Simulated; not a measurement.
# HfH3F: a trial structure relaxed

The task: take a trial cell of HfH3F to zero force and stress.

Method: DFT PBE, scalar-relativistic, plane waves, PAW.

## 1. The structure to begin with

Symmetry: Cm, No. 8, monoclinic system. The conventional cell has a = 5.548 Å, b = 5.467 Å, c = 3.879 Å, α = 90.00°, β = 91.29°, γ = 90.00°. Around Hf (site symmetry m) lie 12 H at 2.69 to 2.82 Å. H (site symmetry 1) is surrounded by 1 F at 1.77 Å. H (site symmetry m) has 1 F at 1.78 Å as nearest neighbours. F (site symmetry m) has 3 H at 1.77 to 1.78 Å as nearest neighbours.

Cell or atoms stand a little off a more symmetric structure (R3m at a tolerance of 0.3 Å), so results at this geometry aren't those of that ideal crystal.

Structure file:

```cif
data_structure
_symmetry_space_group_name_H-M 'P 1'
_symmetry_Int_Tables_number 1
_cell_length_a 3.8945
_cell_length_b 3.8945
_cell_length_c 3.8792
_cell_angle_alpha 90.916
_cell_angle_beta 90.916
_cell_angle_gamma 89.154
_cell_volume 58.81
loop_
_atom_site_label
_atom_site_type_symbol
_atom_site_fract_x
_atom_site_fract_y
_atom_site_fract_z
_atom_site_occupancy
Hf1 Hf 0.99600 0.99600 0.00112 1
H1 H 0.02365 0.49424 0.51861 1
H2 H 0.50033 0.50033 0.99249 1
H3 H 0.49424 0.02365 0.51861 1
F1 F 0.47815 0.47815 0.53282 1
```

A structure generator made this guess: species swapped into a database cell of KGeCl3 (Cm, No. 8), with Hf on the K sites, F on the Ge sites and H on the Cl sites. The dimensions are guesses.

## 2. Probe: one point on a coarse mesh

Contents of input.yaml:

```yaml
crystal:
  lattice:
    - [2.77407518, -2.73342125, 0.0]
    - [2.77407518, 2.73342125, 0.0]
    - [-0.08707814, 0.0, 3.87820875]
  atoms:
    - { symbol: Hf, position: [0.99600202, 0.99600202, 0.001119] }
    - { symbol: H, position: [0.023648, 0.494243, 0.51860702] }
    - { symbol: H, position: [0.50032502, 0.50032502, 0.99249297] }
    - { symbol: H, position: [0.494243, 0.023648, 0.51860702] }
    - { symbol: F, position: [0.478154, 0.478154, 0.53282499] }
basis:
  ecutwfc: 420
kpoints:
  mp_grid: { grid: [4, 4, 4] }
hamiltonian:
  xc: pbe
scf:
  occupations: { method: gaussian, width: 0.1 }
  lower_state_search: "off"
output:
  forces: true
  stress: true
  eigenvalues: true
```

The run is started by

```
dft run input.yaml --threads 1 --pin off --max-ram 2560MiB --backend cpu --events-out ev --progress --plain --runs-dir out
```

The program printed (excerpt; [...] marks lines left out):

```text
Warning: RAYON_NUM_THREADS=1 ignored (pool sized by the plan → 1); use --threads N
[...]
Pseudopotentials: kind: paw
Pseudopotential: Hf, paw, valence charge 26, recommended cutoff 420 eV (normal), Hf.paw
Pseudopotential: H, paw, valence charge 1, recommended cutoff 420 eV (normal), H.paw
Pseudopotential: F, paw, valence charge 7, recommended cutoff 420 eV (normal), F.paw
Functional definition: PBE
[...]
Crystal: 5 atoms, lattice volume = 58.815 Å³
Basis set: ecut = 420 eV, 1171 PW (Γ), exchange–correlation on 54×54×54 points (8 copies of the dense FFT grid, shifted against one another)
Bands: 23, of which v1, the nominal top of the filled ones, is band 18 counted from 1 (17 counted from 0)
Symmetry: 2 space group operations
[...]
SCF converged after 8 iterations
Free energy (F): -16571.112546 eV
[...]
E sigma→0 (E₀):  -16571.098760 eV
Entropy (-TS):   -0.027572 eV (-5.514 meV/atom)
Fermi energy:    7.720284 eV
[...]
--- Forces (eV/Å), atoms counted from 1 ---
  atom   1  Hf    -0.15919481     0.00000000    -0.31252928
  atom   2  H     -0.00432479     0.23652364     0.09922713
  atom   3  H      0.35615133     0.00000000     0.14430645
  atom   4  H     -0.00432479    -0.23652364     0.09922713
  atom   5  F     -0.18848550     0.00000000    -0.03019948
[...]
--- Stress (GPa, compression-positive) ---
      -16.750235       0.000000      -0.058343
        0.000000     -16.930882       0.000000
       -0.058342       0.000000     -17.047209
  P = ⅓ Tr σ = -16.9094 GPa (-169.094 kbar)
--- Band table (eV; the first three rows and the last of 24) ---
[... band rows left out ...]
[...]
```

Run time: 3.9 s. Hardware: 1 thread of Intel Xeon Platinum 8259CL at 2.50GHz (Skylake/Cascade Lake), shared host; peak memory 0.39 GiB.

The probe gives pressure -16.9 GPa, largest force 0.38 eV/Å, gap on this mesh none (metal). A cheap, loose relaxation comes first.

(Continued in part 2 of 3.)
